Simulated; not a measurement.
# NaAs2O5: a trial structure relaxed

Where does this trial cell of NaAs2O5 go when cell and atoms are let free?

Method: DFT PBE, scalar-relativistic, plane waves, PAW.

1 further run of the same task is left out (it didn't finish).

## 1. The system as given

Symmetry: P6/mmm, No. 191, hexagonal system. The conventional cell has a = 5.971 Å, b = 5.971 Å, c = 3.593 Å, α = 90.00°, β = 90.00°, γ = 120.00°. Na (site symmetry 6/mmm) has 18 O at 3.45 to 3.48 Å and 2 Na at 3.59 Å and 12 As at 3.89 Å as nearest neighbours. As (site symmetry -6m2) is surrounded by 5 O at 1.72 to 1.80 Å. Around O (site symmetry -6m2) lie 2 As at 1.80 Å. O (site symmetry mmm) has 2 As at 1.72 Å as nearest neighbours.

Structure file:

```
CELL_PARAMETERS angstrom
5.97087 0.00000 0.00000
-2.98543 5.17092 0.00000
0.00000 0.00000 3.59318
ATOMIC_POSITIONS crystal
Na 0.00000 0.00000 0.00000
As 0.33333 0.66667 0.50000
As 0.66667 0.33333 0.50000
O 0.33333 0.66667 0.00000
O 0.00000 0.50000 0.50000
O 0.50000 0.50000 0.50000
O 0.50000 0.00000 0.50000
O 0.66667 0.33333 0.00000
```

The cell is invented: 5-connected net, bridging atoms on its edges, guests in its cages (P6/mmm, No. 191). Lengths come from tabulated atomic sizes and are only a guess.

## 2. The guess as it stands, on a coarse mesh

Contents of input.yaml:

```yaml
crystal:
  lattice:
    - [5.97086961, 0.0, 0.0]
    - [-2.98543481, 5.17092477, 0.0]
    - [0.0, 0.0, 3.59318105]
  atoms:
    - { symbol: Na, position: [0.0, 0.0, 0.0] }
    - { symbol: As, position: [0.33333333, 0.66666667, 0.5] }
    - { symbol: As, position: [0.66666667, 0.33333333, 0.5] }
    - { symbol: O, position: [0.33333333, 0.66666667, 0.0] }
    - { symbol: O, position: [0.0, 0.5, 0.5] }
    - { symbol: O, position: [0.5, 0.5, 0.5] }
    - { symbol: O, position: [0.5, 0.0, 0.5] }
    - { symbol: O, position: [0.66666667, 0.33333333, 0.0] }
basis:
  ecutwfc: 420
kpoints:
  mp_grid: { grid: [3, 3, 6] }
hamiltonian:
  xc: pbe
scf:
  occupations: { method: gaussian, width: 0.1 }
  lower_state_search: "off"
output:
  forces: true
  stress: true
  eigenvalues: true
```

The run is started by

```
$ dft run input.yaml --threads 1 --pin off --max-ram 2048MiB --backend cpu --events-out ev --progress --plain --runs-dir out
```

The program printed, shortened:

```text
[...]
SCF converged after 7 iterations
Free energy (F): -14029.076071 eV
[...]
E sigma→0 (E₀):  -14029.071376 eV
Entropy (-TS):   -0.009389 eV (-1.174 meV/atom)
Fermi energy:    8.290435 eV
[...]
--- Forces (eV/Å), atoms counted from 1 ---
  atom   1  Na     0.00000000     0.00000000     0.00000000
  atom   2  As    -0.00000000    -0.00000000    -0.00000000
  atom   3  As     0.00000000     0.00000000     0.00000000
  atom   4  O     -0.00000000    -0.00000000     0.00000000
  atom   5  O     -0.00000000     0.00000000    -0.00000000
  atom   6  O     -0.00000000     0.00000000     0.00000000
  atom   7  O     -0.00000000     0.00000000    -0.00000000
  atom   8  O      0.00000000     0.00000000    -0.00000000
[...]
--- Stress (GPa, compression-positive) ---
       19.066943       0.000000      -0.000000
        0.000000      19.066943      -0.000000
       -0.000000      -0.000000      14.071461
  P = ⅓ Tr σ = 17.4018 GPa (174.018 kbar)
--- Band table (eV; the first three rows and the last of 12) ---
[...]
```

Wall time 3 s (1 thread of Intel Xeon Platinum 8375C at 2.90GHz (Ice Lake), shared host); peak memory 0.43 GiB.

The probe gives pressure 17.4 GPa, largest force 0.00 eV/Å, gap on this mesh none (metal). A cheap, loose relaxation comes first.

(Part 1 of 3 ends here.)
